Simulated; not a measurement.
**AlN: stress in a strained cell**

AlN is deformed so: equal xx and yy strain of +1 %. What stress and forces result, by LAPW, PAW and all-electron datasets made for the crystal?

Program: an electronic-structure code. Level of theory: DFT LDA, scalar-relativistic. These are calculated values, not measurements.

## Step 1: The structure to begin with

Symmetry: Fm-3m, No. 225, cubic system. Conventional cell: a = 3.956 Å, b = 3.956 Å, c = 3.956 Å, α = 90.00°, β = 90.00°, γ = 90.00°. Al (site symmetry m-3m) has 6 N at 1.98 Å as nearest neighbours. Around N (site symmetry m-3m) lie 6 Al at 1.98 Å.

Coordinates:

```xyz
2
Lattice="0.0000 1.9780 1.9780 1.9780 0.0000 1.9780 1.9780 1.9780 0.0000" Properties=species:S:1:pos:R:3 pbc="T T T"
Al    0.0000    0.0000    0.0000
N     1.9780    1.9780    1.9780
```

Atoms are numbered in the order of the input: Al1, N2.

## Step 2: The deformed structure

Space group Fm-3m before, I4/mmm after.

## Step 3: Full-potential LAPW

The input, input.yaml:

```yaml
crystal:
  lattice:
    - [0.0, 1.99778, 1.978]
    - [1.99778, 0.0, 1.978]
    - [1.99778, 1.99778, 0.0]
  atoms:
    - { symbol: Al, position: [0.0, 0.0, 0.0] }
    - { symbol: "N", position: [0.5, 0.5, 0.5] }
kpoints:
  mp_grid: { grid: [12, 12, 12] }
  band_path:
    path:
      - [0.0, 0.0, 0.0]
      - [0.0, 0.5, 0.5]
      - [0.25, 0.75, 0.5]
      - [0.0, 0.5, 0.0]
      - [0.0, 0.0, 0.0]
      - [0.5, 0.5, 0.0]
      - [0.3775125, 0.6224875, 0.0]
      - [-0.3775125, 0.3775125, 0.0]
      - [0.0, 0.0, 0.0]
    npoints: 5
scf:
  occupations: { method: fermi_dirac, width: 0.01 }
hamiltonian:
  xc: lda
  pseudopotentials: { kind: all_electron, lapw: { basis_error: 0.0005 } }
output:
  forces: true
  stress: true
  eigenvalues: true
```

Run with:

```
> dft run input.yaml --threads 1 --pin off --max-ram 3072MiB --backend cpu --events-out ev --progress --plain --runs-dir out
```

The program printed (excerpt; [...] marks lines left out):

```text
LAPW: plane waves up to 9.890 Å⁻¹, error target 5.0e-4 eV per atom; small_component_spin mean_spin; N in spheres of 0.953 Å, 7 of its electrons in bands, Dirac shells []; Al in spheres of 1.025 Å, 11 of its electrons in bands, Dirac shells []
[...]
Pseudopotentials: kind: all_electron
Pseudopotential: Al, LAPW, valence charge 11, Koelling and Harmon's equation, gaussian nucleus
Pseudopotential: N, LAPW, valence charge 7, Koelling and Harmon's equation, gaussian nucleus
Functional definition: SPW92
[...]
Crystal: 2 atoms, lattice volume = 15.789 Å³
Basis set: ecut = 372.6879546092663 eV, 259 PW (Γ), exchange–correlation at level 2
Bands: 13, of which v1, the nominal top of the filled ones, is band 9 counted from 1 (8 counted from 0)
Symmetry: 16 space group operations
Space group: I4/mmm (ITA 139), of the structure as read, at distance tolerance 2.5e-5 Å
k-points: 163 of 1728
[...]
SCF iter   1: F=—  HF=-8067.827221 eV  |F-HF|=—  |Δ(HF+E_count)|=         —  Δρ=1.48e-1  dr2=3.46e0  ethr=1.92e-2  ⟨swp⟩=2.0  Hψ=15134  notcnv=0
[...]
the basis was enlarged: its passes take 27.6 KiB over the memory plan, 1 of 1 planned eigensolver slots
[...]
SCF iter   7: F=-8065.922588 eV  HF=-8065.922588 eV  |F-HF|=7.09e-11  |Δ(HF+E_count)|=   5.99e-8  Δρ=1.69e-6  dr2=1.71e-10  ethr=2.78e-10  ⟨swp⟩=2.0  Hψ=5714  notcnv=0
[...]
NSCF: frozen V_eff on 41 k-points
SCF converged after 7 iterations
Free energy (F): -8065.922588 eV
[...]
E sigma→0 (E₀):  -8065.922588 eV
Fermi energy:    16.058670 eV
[...]
--- Forces (eV/Å), atoms counted from 1 ---
  atom   1  Al     0.00000000     0.00000000     0.00000000
  atom   2  N      0.00000000     0.00000000    -0.00000000
[...]
--- Stress (GPa, compression-positive) ---
        5.115668       0.000000       0.000000
        0.000000       5.115668      -0.000000
        0.000000      -0.000000       8.659425
  P = ⅓ Tr σ = 6.2969 GPa (62.969 kbar)
--- Band table (eV; the first three rows and the last of 163) ---
  k-point 0: bands = ["-357.2942", "-87.2916", "-49.4873", "-49.4873", "-49.4812", "-4.2029", "13.5776", "13.6499", "13.6499", "20.0564", "25.7567", "25.7567", "25.8936"]
[...]
```

Wall time 15 s (1 thread of Arm Neoverse V2, shared host); peak memory 0.42 GiB.

This run gives: pressure 6.30 GPa; gap 4.81 eV, indirect from Γ to M.

## Step 4: Frozen-core PAW

The input, input.yaml:

```yaml
crystal:
  lattice:
    - [0.0, 1.99778, 1.978]
    - [1.99778, 0.0, 1.978]
    - [1.99778, 1.99778, 0.0]
  atoms:
    - { symbol: Al, position: [0.0, 0.0, 0.0] }
    - { symbol: "N", position: [0.5, 0.5, 0.5] }
kpoints:
  mp_grid: { grid: [12, 12, 12] }
scf:
  occupations: { method: fermi_dirac, width: 0.01 }
hamiltonian:
  xc: lda
  pseudopotentials: { kind: paw }
output:
  forces: true
  stress: true
  eigenvalues: true
  efg: { contact_densities: true }
  write_density: true
  write_potential: true
  elf: true
  volumetric_format: npy
```

Run with:

```
> dft run input.yaml --threads 1 --pin off --max-ram 3072MiB --backend cpu --events-out ev --progress --plain --runs-dir out
```

The program printed (excerpt; [...] marks lines left out):

```text
[...]
Pseudopotentials: kind: paw
Pseudopotential: Al, paw, valence charge 3, recommended cutoff 420 eV (normal)
Pseudopotential: N, paw, valence charge 5, recommended cutoff 420 eV (normal)
[... 1 set-up line as earlier in the session ...]
[...]
Crystal: 2 atoms, lattice volume = 15.789 Å³
Basis set: ecut = 420 eV, 323 PW (Γ)
Bands: 8, of which v1, the nominal top of the filled ones, is band 4 counted from 1 (3 counted from 0)
[... 2 set-up lines as earlier in the session ...]
k-points: 163 of 1728
[...]
SCF iter   1: F=—  HF=-889.660902 eV  |F-HF|=—  |Δ(HF+E_count)|=         —  Δρ=1.03e-2  dr2=1.66e-2  ethr=1.77e-3  ⟨swp⟩=5.0  Hψ=9399  notcnv=0
[...]
SCF iter   6: F=-889.655108 eV  HF=-889.655108 eV  |F-HF|=2.65e-11  |Δ(HF+E_count)|=   1.68e-9  Δρ=9.10e-7  dr2=6.29e-11  ethr=3.73e-11  ⟨swp⟩=4.7  Hψ=6058  notcnv=0
[...]
E sigma→0 (E₀):  -889.655108 eV
Fermi energy:    14.041477 eV
[...]
--- Forces (eV/Å), atoms counted from 1 ---
  atom   1  Al    -0.00000000     0.00000000     0.00000000
  atom   2  N      0.00000000     0.00000000     0.00000000
[...]
--- Stress (GPa, compression-positive) ---
        5.094348       0.000000       0.000000
        0.000000       5.094348       0.000000
        0.000000       0.000000       8.610290
  P = ⅓ Tr σ = 6.2663 GPa (62.663 kbar)
--- PAW observables at the nuclei: V_zz in 10²¹ V/m², potentials from the cell's mean, atoms counted from 1 ---
  atom   1  Al V_zz =    -0.382508   η = 0.0000   by run symmetry: allowed
            electrostatic potential = -1235.282998 V   contact ρ = 9978.879438 e/Å³
  atom   2  N  V_zz =    -0.118156   η = 0.0000   by run symmetry: allowed
            electrostatic potential = -521.056747 V   contact ρ = 1388.559506 e/Å³
--- Band table (eV; the first three rows and the last of 163) ---
  k-point 0: bands = ["-6.2204", "11.5512", "11.6223", "11.6223", "18.0208", "23.6642", "23.6642", "23.8010"]
[...]
```

Wall time 2.2 s (1 thread of Arm Neoverse V2, shared host); peak memory 0.31 GiB.

This run gives: pressure 6.27 GPa; gap on the k mesh 4.83 eV; Vzz Al1 -0.38 (η = 0.00), N2 -0.12 (η = 0.00) (10²¹ V/m²).

The fields are shown in the conventional cell of this run's space group, carried over from its grid by interpolation.

Density in a lattice plane of the grid's cell (edges 2.83 and 3.96 Å, at 0.000 of the third edge), which holds Al and N.

Values in e/Å³, 12 rows by 8 columns:
```
0.07 0.09 0.17 0.21 0.20 0.21 0.17 0.09
0.23 0.22 0.20 0.16 0.15 0.16 0.20 0.22
0.59 0.47 0.27 0.16 0.13 0.16 0.27 0.47
1.50 1.07 0.49 0.22 0.15 0.22 0.49 1.07
3.33 2.43 0.89 0.33 0.20 0.33 0.89 2.43
3.64 3.26 1.17 0.39 0.23 0.39 1.17 3.26
3.33 2.43 0.89 0.33 0.20 0.33 0.89 2.43
1.50 1.07 0.49 0.22 0.15 0.22 0.49 1.07
0.59 0.47 0.27 0.16 0.13 0.16 0.27 0.47
0.23 0.22 0.20 0.16 0.15 0.16 0.20 0.22
0.07 0.09 0.17 0.21 0.20 0.21 0.17 0.09
0.05 0.07 0.17 0.23 0.23 0.23 0.17 0.07
```
Columns run along the first of these edges and rows up along the second, over one cell in 8 and 12 even steps from the bottom left corner. Atoms in the plane (fractional): Al at (0.00, 0.00), N at (0.00, 0.50).

ELF in the same plane.

Ten even steps from ' ' (0.00) to '@' (0.84):
```
          ....::::::::::....        
          ..................        
::::..............................::
##**++==::::....      ....::::==++**
@@@@%%**++--::..      ..::--++**%%@@
@@@@@@%%##++--....  ....--++##%%@@@@
@@@@@@@@%%##++--......--++##%%@@@@@@
####%%@@@@%%**==::..::==**%%@@@@%%##
::--**%%@@@@##++::::::++##@@@@%%**--
  ..++%%@@@@##++--::--++##@@@@%%++..
::--**%%@@@@##++::::::++##@@@@%%**--
####%%@@@@%%**==::..::==**%%@@@@%%##
@@@@@@@@%%##++--......--++##%%@@@@@@
@@@@@@%%##++--....  ....--++##%%@@@@
@@@@%%**++--::..      ..::--++**%%@@
##**++==::::....      ....::::==++**
::::..............................::
          ..................        
          ....::::::::::....        
          ..::::::::::::::..        
```
Columns run along the first of these edges and rows up along the second, over one cell in 18 and 20 even steps from the bottom left corner. Atoms in the plane (fractional): Al at (0.00, 0.00), N at (0.00, 0.50).

Both are smooth fields of the valence electrons: close to the nuclei they are not physical.

The highest ELF values outside the cores: 0.84 in the shell around N, 0.7 Å from N.

## Step 5: Datasets made for this crystal

input.yaml: that of step 4 with these lines changed.

```diff
@@ -14,3 +14,3 @@
   xc: lda
-  pseudopotentials: { kind: paw }
+  pseudopotentials: { kind: all_electron, datasets: crystal }
 output:
@@ -20,5 +20 @@
   efg: { contact_densities: true }
-  write_density: true
-  write_potential: true
-  elf: true
-  volumetric_format: npy
```

Run with:

```
> dft run input.yaml --threads 1 --pin off --max-ram 3072MiB --backend cpu --events-out ev --progress --plain --runs-dir out
```

The program printed (excerpt; [...] marks lines left out):

```text
[...]
[... 1 set-up line as earlier in the session ...]
Pseudopotential: Al, paw, valence charge 11, recommended cutoff 380 eV (normal), Koelling and Harmon's equation, gaussian nucleus
Pseudopotential: N, paw, valence charge 5, recommended cutoff 380 eV (normal), Koelling and Harmon's equation, gaussian nucleus
[... 1 set-up line as earlier in the session ...]
[...]
Crystal: 2 atoms, lattice volume = 15.789 Å³
Basis set: ecut = 380 eV, 275 PW (Γ)
Bands: 8, of which v1, the nominal top of the filled ones, is band 4 counted from 1 (3 counted from 0)
[... 2 set-up lines as earlier in the session ...]
k-points: 163 of 1728
[...]
SCF iter   1: F=—  HF=-8067.550537 eV  |F-HF|=—  |Δ(HF+E_count)|=         —  Δρ=1.80e-1  dr2=5.31e0  ethr=6.96e-2  ⟨swp⟩=2.1  Hψ=7527  notcnv=0
[...]
--- Forces (eV/Å), atoms counted from 1 ---
  atom   1  Al    -0.00000000     0.00000000    -0.00000000
  atom   2  N      0.00000000     0.00000000     0.00000000
[...]
--- Stress (GPa, compression-positive) ---
        5.119202       0.000000       0.000000
        0.000000       5.119202       0.000000
        0.000000      -0.000000       8.663469
  P = ⅓ Tr σ = 6.3006 GPa (63.006 kbar)
  It holds what live shells' own plane waves past their cutoff add
--- PAW observables at the nuclei: V_zz in 10²¹ V/m², potentials from the cell's mean, atoms counted from 1 ---
  atom   1  Al V_zz =    -0.390384   η = 0.0000   by run symmetry: allowed
            electrostatic potential = -1232.154901 V   contact ρ = 9984.830466 e/Å³
  atom   2  N  V_zz =    -0.119724   η = 0.0000   by run symmetry: allowed
            electrostatic potential = -518.979270 V   contact ρ = 1388.806723 e/Å³
--- Band table (eV; the first three rows and the last of 163) ---
  k-point 0: bands = ["-4.2028", "13.5777", "13.6500", "13.6500", "20.0565", "25.7568"]
[...]
```

It took 6.1 s on 1 thread of Arm Neoverse V2, shared host; peak memory 0.43 GiB.

This run gives: pressure 6.30 GPa; gap on the k mesh 4.81 eV; Vzz Al1 -0.39 (η = 0.00), N2 -0.12 (η = 0.00) (10²¹ V/m²).

## Step 6: Stress and forces compared

Stress (GPa, compression positive):

```tsv
method	xx	yy	zz	yz	xz	xy
LAPW	5.12	5.12	8.66	0.00	0.00	0.00
PAW	5.09	5.09	8.61	0.00	0.00	0.00
crystal datasets	5.12	5.12	8.66	0.00	0.00	0.00
```

```
          method  pressure (GPa)  gap on the k mesh (eV)  Vzz Al1 (10²¹ V/m²)  Vzz N2 (10²¹ V/m²)  SCF cycles, all passes
            LAPW            6.30                    4.81                    –                   –                       7
             PAW            6.27                    4.83                -0.38               -0.12                       6
crystal datasets            6.30                    4.81                -0.39               -0.12                       7
```

## Step 7: Results

```
                                 quantity                                           value
                                 pressure  LAPW 6.30, PAW 6.27, crystal datasets 6.30 GPa
largest shear or deviatoric stress (LAPW)                                        2.36 GPa
```

The largest part of the stress beyond the pressure is 2.36 GPa in size, in the zz component; the atoms are carried along and not relaxed. No run of the undeformed cell stands beside it, so the pressure holds what the given cell had before the change. PAW: stress within 0.05 GPa of LAPW. Crystal datasets: stress within 0.01 GPa of LAPW.
